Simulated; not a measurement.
**CH5ClGaNOSi: single points with varied inputs**

Aim: run CH5ClGaNOSi under a spread of inputs, and see what each costs and gives.

Computed with an electronic-structure code, Gaussian basis. Level: the settings change from run to run.

### 1 The relaxed structure

The structure was relaxed beforehand with PBE0-D4 in a triple-zeta def2 set.

SMILES `[SiH3]O/C=[N]\[GaH][Cl]`, 11 atoms, charge 0, spin multiplicity 1.

Atoms are counted from 1 here; the program's logs count them from 0.

Bond lengths: Si1–O2 1.660 Å, Si1–H7 1.505 Å, Si1–H8 1.475 Å, Si1–H9 1.481 Å, O2–C3 1.366 Å, C3–N4 1.243 Å, C3–H10 1.093 Å, N4–Ga5 1.836 Å, Ga5–Cl6 2.148 Å, Ga5–H11 1.548 Å. Angles: O2–Si1–H7 111.5°, O2–Si1–H8 106.1°, O2–Si1–H9 110.6°, H7–Si1–H8 108.5°, H7–Si1–H9 107.2°, H8–Si1–H9 113.0°, Si1–O2–C3 121.9°, O2–C3–N4 127.6°, O2–C3–H10 109.2°, N4–C3–H10 123.2°, C3–N4–Ga5 135.4°, N4–Ga5–Cl6 113.6°, N4–Ga5–H11 125.0°, Cl6–Ga5–H11 119.8°.

### 2 SVWN5/aug-cc-pVDZ

Options: relativity set to none.

File in.yaml:

```yaml
crystal:
  periodic: [false, false, false]
  atoms:
    - {symbol: Si, position_ang: [-0.038257, -1.509997, -0.337622]}
    - {symbol: O, position_ang: [1.141902, -0.576175, -1.037691]}
    - {symbol: C, position_ang: [1.444803, 0.672277, -0.572121]}
    - {symbol: N, position_ang: [0.776396, 1.374973, 0.205225]}
    - {symbol: Ga, position_ang: [-0.897904, 1.268722, 0.951886]}
    - {symbol: Cl, position_ang: [-2.414473, 2.267671, -0.195594]}
    - {symbol: H, position_ang: [-1.300985, -0.724022, -0.107863]}
    - {symbol: H, position_ang: [-0.327880, -2.591662, -1.297801]}
    - {symbol: H, position_ang: [0.410337, -2.012432, 0.981181]}
    - {symbol: H, position_ang: [2.399434, 0.992838, -0.998280]}
    - {symbol: H, position_ang: [-1.193362, 0.837806, 2.408669]}
basis:
  gaussian: {orbitals: aug-cc-pVDZ}
hamiltonian: {xc: {name: SVWN5}, pseudopotentials: {relativity: none}}
output: {forces: true}
```

The run is started by

```sh
> dft run in.yaml --threads 2 --pin off --events-out ev --progress --plain --max-ram 22528MiB --backend cpu
```

What it wrote, cut to the lines that bear on the results:

```text
Functional definition: SVWN5
  name "SVWN5"
  cite "Dirac, Proc. Camb. Phil. Soc. 26, 376 (1930) doi:10.1017/S0305004100016108"
  cite "Slater, Phys. Rev. 81, 385 (1951) doi:10.1103/PhysRev.81.385"
  cite "Vosko, Wilk & Nusair, Can. J. Phys. 58, 1200 (1980) doi:10.1139/p80-159"
[...]
2041 factors; their error is unknown
[...]
mean field -77244.81270202 eV, -2838.6945083845 hartree, gradient 3.7e-5 eV, S^2 0.000000; 0 other end points of the search recorded, 0 dependent functions left out
[...]
reference -77244.81278578 eV, -2838.6945114627 hartree; 44, 44 occupied and 160, 160 virtual orbitals, 2041 factors
Total energy: -77244.81278578 eV, -2838.6945114627 hartree
Atom 0 at    -0.038257    -1.509997    -0.337622 Å, force    -0.776701    -0.466441     0.491790 eV/Å
Atom 1 at     1.141902    -0.576175    -1.037691 Å, force     0.986737     0.594225    -0.643584 eV/Å
Atom 2 at     1.444803     0.672277    -0.572121 Å, force     0.053957    -0.671025    -0.370669 eV/Å
Atom 3 at     0.776396     1.374973     0.205225 Å, force    -0.666770     0.634086     0.681229 eV/Å
Atom 4 at    -0.897904     1.268722     0.951886 Å, force     0.118384    -0.210548    -0.039739 eV/Å
Atom 5 at    -2.414473     2.267671    -0.195594 Å, force     0.014521     0.007332    -0.018423 eV/Å
Atom 6 at    -1.300985    -0.724022    -0.107863 Å, force    -0.342315     0.297234     0.088462 eV/Å
Atom 7 at    -0.327880    -2.591662    -1.297801 Å, force    -0.044475    -0.276114    -0.302858 eV/Å
Atom 8 at     0.410337    -2.012432     0.981181 Å, force     0.156957    -0.107756     0.370307 eV/Å
Atom 9 at     2.399434     0.992838    -0.998280 Å, force     0.499753     0.177464    -0.231575 eV/Å
Atom 10 at    -1.193362     0.837806     2.408669 Å, force    -0.000049     0.021543    -0.024940 eV/Å
Dipole moment:     0.262756    -0.579014     0.095328 e Å
```

Wall time 3.8 s (2 threads of AMD EPYC 7R13, shared host).

Largest force 1.319 eV/Å, dipole 3.09 D.

### 3 BLYP/def2-SVP

Options: atoms shaken by 0.15 Å, finite nuclei, D3(BJ) dispersion, the search for lower states set to light.

File in.yaml:

```yaml
crystal:
  periodic: [false, false, false]
  atoms:
    - {symbol: Si, position_ang: [-0.104156, -1.480764, -0.221839]}
    - {symbol: O, position_ang: [1.106138, -0.319632, -1.136624]}
    - {symbol: C, position_ang: [1.539484, 0.614843, -0.493596]}
    - {symbol: N, position_ang: [0.891422, 1.421421, -0.028358]}
    - {symbol: Ga, position_ang: [-1.001814, 1.654622, 0.946043]}
    - {symbol: Cl, position_ang: [-2.651211, 2.167314, -0.496541]}
    - {symbol: H, position_ang: [-1.481210, -0.749829, 0.017901]}
    - {symbol: H, position_ang: [-0.367663, -2.305591, -1.267676]}
    - {symbol: H, position_ang: [0.420013, -1.974633, 0.883539]}
    - {symbol: H, position_ang: [2.570448, 1.162570, -1.042550]}
    - {symbol: H, position_ang: [-1.475571, 0.817359, 2.250484]}
basis:
  gaussian: {orbitals: def2-SVP, nuclear_model: gaussian}
hamiltonian: {xc: {name: BLYP}, dispersion: d3bj}
scf: {lower_state_search: light}
output: {forces: true}
```

Launched as before.

What it wrote, cut to the lines that bear on the results:

```text
Functional definition: BLYP
  name "BLYP"
  cite "Becke, Phys. Rev. A 38, 3098 (1988) doi:10.1103/PhysRevA.38.3098"
  cite "Lee, Yang & Parr, Phys. Rev. B 37, 785 (1988) doi:10.1103/PhysRevB.37.785"
[...]
1509 factors; their error is unknown
[...]
mean field -77414.72295510 eV, -2844.9385950159 hartree, gradient 5.6e-5 eV, S^2 0.000000; 1 other end points of the search recorded, 0 dependent functions left out
[...]
reference -77414.72335147 eV, -2844.9386095823 hartree; 44, 44 occupied and 91, 91 virtual orbitals, 1509 factors
Total energy: -77415.36906747 eV, -2844.9623392077 hartree
Atom 0 at    -0.104156    -1.480764    -0.221839 Å, force    -1.308995     5.502485    -3.206718 eV/Å
Atom 1 at     1.106138    -0.319632    -1.136624 Å, force    -2.720022   -10.959915    -3.114063 eV/Å
Atom 2 at     1.539484     0.614843    -0.493596 Å, force    10.119500     0.012649    -5.493277 eV/Å
Atom 3 at     0.891422     1.421421    -0.028358 Å, force   -10.014251    12.336980    10.616350 eV/Å
Atom 4 at    -1.001814     1.654622     0.946043 Å, force     1.449732    -1.662666    -2.040499 eV/Å
Atom 5 at    -2.651211     2.167314    -0.496541 Å, force     0.639439     0.217005     0.587700 eV/Å
Atom 6 at    -1.481210    -0.749829     0.017901 Å, force     0.992684    -0.482288     0.124516 eV/Å
Atom 7 at    -0.367663    -2.305591    -1.267676 Å, force    -0.419614    -2.244269    -2.204452 eV/Å
Atom 8 at     0.420013    -1.974633     0.883539 Å, force     1.880061    -1.546495     3.671898 eV/Å
Atom 9 at     2.570448     1.162570    -1.042550 Å, force    -0.990414    -1.925228     1.190470 eV/Å
Atom 10 at    -1.475571     0.817359     2.250484 Å, force     0.371881     0.751741    -0.131924 eV/Å
Dipole moment:    -0.047407    -0.430285     0.522267 e Å
```

It took 3.2 s on 2 threads of AMD EPYC 7R13, shared host.

Largest force 19.110 eV/Å, dipole 3.26 D.

### 4 B97M-V/def2-TZVPD

File in.yaml:

```yaml
crystal:
  periodic: [false, false, false]
  atoms:
    - {symbol: Si, position_ang: [-0.038257, -1.509997, -0.337622]}
    - {symbol: O, position_ang: [1.141902, -0.576175, -1.037691]}
    - {symbol: C, position_ang: [1.444803, 0.672277, -0.572121]}
    - {symbol: N, position_ang: [0.776396, 1.374973, 0.205225]}
    - {symbol: Ga, position_ang: [-0.897904, 1.268722, 0.951886]}
    - {symbol: Cl, position_ang: [-2.414473, 2.267671, -0.195594]}
    - {symbol: H, position_ang: [-1.300985, -0.724022, -0.107863]}
    - {symbol: H, position_ang: [-0.327880, -2.591662, -1.297801]}
    - {symbol: H, position_ang: [0.410337, -2.012432, 0.981181]}
    - {symbol: H, position_ang: [2.399434, 0.992838, -0.998280]}
    - {symbol: H, position_ang: [-1.193362, 0.837806, 2.408669]}
basis:
  gaussian: {orbitals: def2-TZVPD}
hamiltonian: {xc: {name: B97M-V}}
```

The run is started by

```sh
> dft run in.yaml --threads 2 --pin off --events-out ev --progress --plain --max-ram 22528MiB --backend cuda --devices 0, --max-vram 18GiB
```

What it wrote, cut to the lines that bear on the results:

```text
Functional definition: B97M-V
  name "B97M-V"
  cite "Mardirossian & Head-Gordon, J. Chem. Phys. 142, 074111 (2015) doi:10.1063/1.4907719"
  cite "Becke, J. Chem. Phys. 107, 8554 (1997) doi:10.1063/1.475007"
  cite "Vydrov & Van Voorhis, J. Chem. Phys. 133, 244103 (2010) doi:10.1063/1.3521275"
  # Of w^i u^j: cxij and so on, Table III.
[...]
  gx(w, u) = cx00 + cx01*u + cx02*u^2 + (cx10 + cx11*u)*w
  gss(w, u) = css00 + css02*u^2 + css10*w + (css32*w^3 + css42*w^4)*u^2
  gos(w, u) = cos00 + cos01*u + cos03*u^3 + cos10*w + cos32*w^3*u^2
[...]
      + integral(e_c_pw_mod_opposite_spin*gos(b97_w_opposite, b97_u_opposite)) + vv10(b, c)
1723 factors; their error is unknown
[...]
mean field -77422.53005003 eV, -2845.2255004629 hartree, gradient 4.9e-5 eV, S^2 0.000000; 0 other end points of the search recorded, 0 dependent functions left out
reference -77422.53015345 eV, -2845.2255042633 hartree; 44, 44 occupied and 258, 258 virtual orbitals, 1723 factors
Total energy: -77422.53015345 eV, -2845.2255042633 hartree
```

Wall time 3.7 s (1 × H100 (card shared with other runs) with 2 threads of AMD EPYC 7R13, shared host); peak host memory 0.95 GiB.

### 5 PBEsol/aug-cc-pVTZ

Set apart from the defaults: charge +1, multiplicity 2, a point charge of -1.00 e beside it, the search for lower states set to off.

Edit in.yaml of step 4 so:

```diff
@@ -15,3 +15,7 @@
 basis:
-  gaussian: {orbitals: def2-TZVPD}
-hamiltonian: {xc: {name: B97M-V}}
+  gaussian: {orbitals: aug-cc-pVTZ, point_charges: [{charge: -1.00, position_ang: [7.397, -0.787, 0.849]}]}
+total_charge: 1
+magnetization: {spin_polarized: true, initial_magnetization: 1}
+hamiltonian: {xc: {name: PBEsol}}
+scf: {lower_state_search: off}
+output: {forces: true}
```

Launched as before.

What it wrote, cut to the lines that bear on the results:

```text
Functional definition: PBEsol
  name "PBEsol"
  cite "Perdew et al., Phys. Rev. Lett. 100, 136406 (2008) doi:10.1103/PhysRevLett.100.136406"
  cite "Perdew, Burke & Ernzerhof, Phys. Rev. Lett. 77, 3865 (1996) doi:10.1103/PhysRevLett.77.3865"
  parent pbesol
[...]
2056 factors; their error is unknown
[...]
mean field -77320.45383739 eV, -2841.4742688380 hartree, gradient 9.4e-6 eV, S^2 0.754480; 0 other end points of the search recorded, 0 dependent functions left out
[...]
reference -77320.45390571 eV, -2841.4742713487 hartree; 44, 43 occupied and 368, 369 virtual orbitals, 2056 factors
Total energy: -77320.45390571 eV, -2841.4742713487 hartree
Atom 0 at    -0.038257    -1.509997    -0.337622 Å, force    -0.562768    -1.573312     0.497794 eV/Å
Atom 1 at     1.141902    -0.576175    -1.037691 Å, force     0.726109     1.947985     0.263952 eV/Å
Atom 2 at     1.444803     0.672277    -0.572121 Å, force     0.757774    -1.795126    -1.459680 eV/Å
Atom 3 at     0.776396     1.374973     0.205225 Å, force     0.241213     0.199759     0.200314 eV/Å
Atom 4 at    -0.897904     1.268722     0.951886 Å, force    -1.672336     0.251837     0.418845 eV/Å
Atom 5 at    -2.414473     2.267671    -0.195594 Å, force     0.295634    -0.122865     0.116621 eV/Å
Atom 6 at    -1.300985    -0.724022    -0.107863 Å, force    -0.205425     0.639942     0.102743 eV/Å
Atom 7 at    -0.327880    -2.591662    -1.297801 Å, force    -0.066178    -0.050319    -0.223506 eV/Å
Atom 8 at     0.410337    -2.012432     0.981181 Å, force     0.109245     0.074158     0.205653 eV/Å
Atom 9 at     2.399434     0.992838    -0.998280 Å, force     0.473301     0.474075    -0.025762 eV/Å
Atom 10 at    -1.193362     0.837806     2.408669 Å, force     0.174584    -0.095910    -0.048857 eV/Å
Dipole moment:     0.850347    -0.505056     0.006968 e Å
Checks for a lower state left out: stability, starts, cluster_reference, orbital_swaps, neighbouring_geometries, increment
```

Run time: 6.5 s. Hardware: 1 × H100 (card shared with other runs) with 2 threads of AMD EPYC 7R13, shared host; peak host memory 1 GiB.

Largest force 2.435 eV/Å, ⟨S²⟩ 0.754.

(Part 1 of 2 ends here.)
